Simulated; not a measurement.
# CHGeO+ (triplet): correlated methods under varied settings

What do other methods and options give for CHGeO+ (triplet) at this geometry, and how long do they take?

Method: the settings change from run to run; program: unnamed code, Gaussian basis.

20 further runs of the same task are left out: 10 that didn't finish, 10 set aside as unsound or not needed.

## (1) The geometry

The geometry is a PBE0/def2-TZVP stationary point (not a proven minimum) of the parent state, kept for this charge and spin. No spin-orbit coupling is included. The filled d shell of Ge may be among the frozen orbitals whatever the setting's name suggests; the logs give the count.

4 atoms, charge 1, spin multiplicity 3.

Atoms are counted from 1 here; the program's logs count them from 0.

Bond lengths: Ge1–C2 1.774 Å, C2–O3 1.290 Å, O3–H4 0.971 Å. Angles: Ge1–C2–O3 175.6°, C2–O3–H4 111.6°.

Geometry (Å):

```xyz
4

Ge    0.00000   -0.16043    2.08123
C     0.00004   -0.16733    0.30693
O    -0.00002   -0.27140   -0.97925
H    -0.00002    0.59916   -1.40891
```

## (2) NEVPT4(SD)(4,3)/STO-3G

in.yaml reads:

```yaml
crystal:
  periodic: [false, false, false]
  atoms:
    - {symbol: Ge, position_ang: [-0.000004, -0.160430, 2.081234]}
    - {symbol: C, position_ang: [0.000037, -0.167331, 0.306926]}
    - {symbol: O, position_ang: [-0.000016, -0.271400, -0.979246]}
    - {symbol: H, position_ang: [-0.000016, 0.599161, -1.408914]}
basis:
  gaussian: {orbitals: STO-3G}
total_charge: 1
magnetization: {spin_polarized: false, initial_magnetization: 2}
correlation: {method: fic_nevpt4_sd, electrons: outside_noble_gas, active_space: {window: {electrons: 4, orbitals: 3}}}
```

On the command line:

```
$ dft run in.yaml --threads 1 --pin off --events-out ev --progress --plain --max-ram 2393MiB
```

The program printed:

```text
Functional definition: HF
  name "HF"
  cite "Fock, Z. Phys. 61, 126 (1930) doi:10.1007/BF01340294"
  parent pbe
  exchange = exact_x
  correlation = 0
329 factors; integrals over basis functions are off by at most 4.9e-5 eV
mean field evaluation 1: about -58863.4053 eV, gradient 2.5e1 eV
mean field evaluation 2: about -58863.4800 eV, gradient 2.5e1 eV
mean field evaluation 4: about -58865.7788 eV, gradient 3.0e0 eV
mean field evaluation 8: about -58865.8484 eV, gradient 1.5e-1 eV
mean field evaluation 16: about -58860.2579 eV, gradient 2.3e1 eV
mean field evaluation 32: about -58862.2488 eV, gradient 1.6e1 eV
mean field -58865.85052289 eV, -2163.2801060096 hartree, gradient 1.7e-6 eV, S^2 2.000000; 6 other end points of the search recorded, 0 dependent functions left out
reference -58865.85052289 eV, -2163.2801060096 hartree; 24, 22 occupied and 5, 7 virtual orbitals, 329 factors
state -58865.85052289 eV, -2163.2801060096 hartree
state -58865.85052289 eV, -2163.2801060096 hartree; corrected -58869.79615748 eV, -2163.4251054062 hartree
WARN: 1 active orbitals are nearly empty or full. The corrections depend on them more than the energy does, and are more stable in an active space without them
Total energy: -58869.79615748 eV, -2163.4251054062 hartree
```

Run time: 0.99 s. Hardware: 1 thread of Arm Neoverse V2, shared host.

From the report: 9 determinants; active occupations 2.00, 1.00, 1.00. The report marks this result as in doubt.

## (3) CASSCF(6,5)/STO-3G

in.yaml: that of step 2 with these lines changed.

```diff
@@ -11,2 +11,3 @@
 magnetization: {spin_polarized: false, initial_magnetization: 2}
-correlation: {method: fic_nevpt4_sd, electrons: outside_noble_gas, active_space: {window: {electrons: 4, orbitals: 3}}}
+correlation: {active_space: {window: {electrons: 6, orbitals: 5}, states: [{multiplicity: 3, weights: [1, 0.5]}]}}
+scf: {lower_state_search: full}
```

The command is unchanged.

The program printed, cut to the lines that bear on the results:

```text
Functional definition: HF
  name "HF"
  cite "Fock, Z. Phys. 61, 126 (1930) doi:10.1007/BF01340294"
  parent pbe
[...]
412 factors; integrals over basis functions are off by at most 6.1e-8 eV
[...]
mean field -58865.85060443 eV, -2163.2801090063 hartree, gradient 1.4e-6 eV, S^2 2.000000; 11 other end points of the search recorded, 0 dependent functions left out
reference -58865.85060443 eV, -2163.2801090063 hartree; 24, 22 occupied and 5, 7 virtual orbitals, 412 factors
state -58866.14177090 eV, -2163.2908091765 hartree
state -58864.62084494 eV, -2163.2349161785 hartree
Total energy: -58865.63479558 eV, -2163.2721781772 hartree
```

Wall time 1.4 s (1 thread of Arm Neoverse V2, shared host).

From the report: 100 determinants; active occupations (of the averaged states) 1.99, 1.64, 1.22, 1.00, 0.15.

## (4) HF/STO-3G

in.yaml: that of step 3 with these lines changed.

```diff
@@ -11,3 +11,4 @@
 magnetization: {spin_polarized: false, initial_magnetization: 2}
-correlation: {active_space: {window: {electrons: 6, orbitals: 5}, states: [{multiplicity: 3, weights: [1, 0.5]}]}}
-scf: {lower_state_search: full}
+hamiltonian: {xc: hf}
+accuracy: high
+output: {orbitals: {seedname: orbitals}}
```

Same command.

The program printed:

```text
Functional definition: HF
  name "HF"
  cite "Fock, Z. Phys. 61, 126 (1930) doi:10.1007/BF01340294"
  parent pbe
  exchange = exact_x
  correlation = 0
423 factors; integrals over basis functions are off by at most 4.8e-9 eV
mean field evaluation 1: about -58863.3899 eV, gradient 2.5e1 eV
mean field evaluation 2: about -58863.4832 eV, gradient 2.5e1 eV
mean field evaluation 4: about -58865.7790 eV, gradient 3.0e0 eV
mean field evaluation 8: about -58865.8485 eV, gradient 1.5e-1 eV
mean field evaluation 16: about -58864.2382 eV, gradient 7.1e0 eV
mean field evaluation 32: about -58865.7363 eV, gradient 1.0e0 eV
mean field evaluation 64: about -58863.6810 eV, gradient 5.7e0 eV
mean field -58865.85060449 eV, -2163.2801090082 hartree, gradient 5.2e-8 eV, S^2 2.000000; 0 other end points of the search recorded, 0 dependent functions left out
reference -58865.85060449 eV, -2163.2801090082 hartree; 24, 22 occupied and 5, 7 virtual orbitals, 423 factors
Total energy: -58865.85060449 eV, -2163.2801090082 hartree
```

It took 0.3 s on 1 thread of Arm Neoverse V2, shared host.

## (5) MP2 on ROHF/6-31G

in.yaml: that of step 4 with these lines changed.

```diff
@@ -8,7 +8,7 @@
 basis:
-  gaussian: {orbitals: STO-3G}
+  gaussian: {orbitals: 6-31G}
 total_charge: 1
 magnetization: {spin_polarized: false, initial_magnetization: 2}
-hamiltonian: {xc: hf}
-accuracy: high
-output: {orbitals: {seedname: orbitals}}
+correlation: {method: mp2, electrons: outside_noble_gas}
+scf: {lower_state_search: off}
+output: {forces: true}
```

Same command.

The program printed, cut to the lines that bear on the results:

```text
Functional definition: HF
  name "HF"
  cite "Fock, Z. Phys. 61, 126 (1930) doi:10.1007/BF01340294"
  parent pbe
[...]
484 factors; integrals over basis functions are off by at most 3.8e-4 eV
[...]
mean field -59536.20662479 eV, -2187.9152383709 hartree, gradient 2.3e-6 eV, S^2 2.000000; 0 other end points of the search recorded, 0 dependent functions left out
16 core orbitals not correlated: weight in the atoms' cores, before any rotation towards them, 0.995 or more for the frozen orbitals, at most 0.003 for the correlated occupied ones
reference -59536.20662479 eV, -2187.9152383709 hartree; 8, 6 occupied and 25, 27 virtual orbitals, 484 factors
second order -6.05371437 eV of doubles, -0.07326079 eV of singles
[...]
Total energy: -59542.33359995 eV, -2188.1404005550 hartree
Atom 0 at    -0.000004    -0.160430     2.081234 Å, force    -0.000061    -0.066566     3.828796 eV/Å
Atom 1 at     0.000037    -0.167331     0.306926 Å, force     0.000030    -0.558160    -3.421751 eV/Å
Atom 2 at    -0.000016    -0.271400    -0.979246 Å, force     0.000062    -0.154413     1.115156 eV/Å
Atom 3 at    -0.000016     0.599161    -1.408914 Å, force    -0.000031     0.779140    -1.522201 eV/Å
Dipole moment:    -0.000004     0.410138    -0.374758 e Å
Checks for a lower state left out: starts, cluster_reference, orbital_swaps, neighbouring_geometries, increment
```

Run time: 1 s. Hardware: 1 thread of Arm Neoverse V2, shared host.

## (6) MP2 on ROHF/cc-pVDZ

in.yaml: that of step 5 with these lines changed.

```diff
@@ -8,3 +8,3 @@
 basis:
-  gaussian: {orbitals: 6-31G}
+  gaussian: {orbitals: cc-pVDZ}
 total_charge: 1
@@ -12,3 +12,2 @@
 correlation: {method: mp2, electrons: outside_noble_gas}
-scf: {lower_state_search: off}
-output: {forces: true}
+accuracy: high
```

Launched as before.

The program printed, cut to the lines that bear on the results:

```text
Functional definition: HF
  name "HF"
  cite "Fock, Z. Phys. 61, 126 (1930) doi:10.1007/BF01340294"
  parent pbe
[...]
1203 factors; integrals over basis functions are off by at most 4.6e-9 eV
[...]
mean field -59546.40690011 eV, -2188.2900915748 hartree, gradient 1.8e-8 eV, S^2 2.000000; 2 other end points of the search recorded, 0 dependent functions left out
[...]
16 core orbitals not correlated: weight in the atoms' cores, before any rotation towards them, 0.998 or more for the frozen orbitals, at most 0.001 for the correlated occupied ones
reference -59546.40690011 eV, -2188.2900915748 hartree; 8, 6 occupied and 36, 38 virtual orbitals, 1203 factors
second order -9.15577283 eV of doubles, -0.08620807 eV of singles
Total energy: -59555.64888101 eV, -2188.6297281084 hartree
```

Run time: 2.5 s. Hardware: 1 thread of Arm Neoverse V2, shared host.

## (7) BCCD on ROHF/STO-3G

in.yaml: that of step 6 with these lines changed.

```diff
@@ -8,6 +8,5 @@
 basis:
-  gaussian: {orbitals: cc-pVDZ}
+  gaussian: {orbitals: STO-3G, point_charges: [{charge: -0.50, position_ang: [3.394, -0.522, 0.776]}]}
 total_charge: 1
 magnetization: {spin_polarized: false, initial_magnetization: 2}
-correlation: {method: mp2, electrons: outside_noble_gas}
-accuracy: high
+correlation: {method: bccd, electrons: all, diis_vectors: 1}
```

Launched as before.

The program printed, cut to the lines that bear on the results:

```text
Functional definition: HF
  name "HF"
  cite "Fock, Z. Phys. 61, 126 (1930) doi:10.1007/BF01340294"
  parent pbe
[...]
329 factors; integrals over basis functions are off by at most 4.9e-5 eV
[...]
mean field -58867.84568520 eV, -2163.3534268722 hartree, gradient 1.4e-6 eV, S^2 2.000000; 7 other end points of the search recorded, 0 dependent functions left out
[...]
determinant -58867.84568520 eV, -2163.3534268722 hartree, with singles and doubles -58871.97554038 eV, -2163.5051962507 hartree
determinant -58865.05297377 eV, -2163.2507966200 hartree, with singles and doubles -58868.98098419 eV, -2163.3951483406 hartree
reference -58867.84568520 eV, -2163.3534268722 hartree; 24, 22 occupied and 5, 7 virtual orbitals, 329 factors
second order -3.24059740 eV of doubles, -0.05527693 eV of singles
cycle   1  -4.08835152 eV  change    4.2e-2 eV  update   2.5e-2
[...]
cycle  19  -4.07437822 eV  change   -5.0e-5 eV  update   3.9e-5
Total energy: -58871.92006342 eV, -2163.5031575101 hartree
```

Wall time 3.1 s (1 thread of Arm Neoverse V2, shared host).

From the report: correlation -4.0744 eV; largest double amplitude 0.12.

## (8) All runs side by side

Where basis and cores are those of an earlier UCCSDT(Q)/cc-pVDZ run (-59556.8025 eV), and the state is the same kind, the miss against it is given. † marks a result that the program doubts.

```tsv
level	correlated	functions	energy (eV)	from UCCSDT(Q) (meV)	time
NEVPT4(SD)(4,3)/STO-3G †	outside noble gas	29	-58869.7962		0.99 s
CASSCF(6,5)/STO-3G (mean of several states)		29	-58865.6348		1.4 s
HF/STO-3G		29	-58865.8506		0.3 s
MP2 on ROHF/6-31G	outside noble gas	49	-59542.3336		1 s
MP2 on ROHF/cc-pVDZ	outside noble gas	60	-59555.6489	1153.6	2.5 s
BCCD on ROHF/STO-3G (beside a point charge)	all	29	-58871.9201		3.1 s
```

## (9) Results

| quantity | value |
| --- | --- |
| runs | 6 |
| quickest | HF/STO-3G, 0.3 s |
| slowest | BCCD on ROHF/STO-3G (beside a point charge), 3.1 s |

Total energies in different bases, with other cores or another treatment of relativity can't be set against each other. BCCD on ROHF/STO-3G (beside a point charge) took 10 times as long as HF/STO-3G; the jobs differ in more than the method.
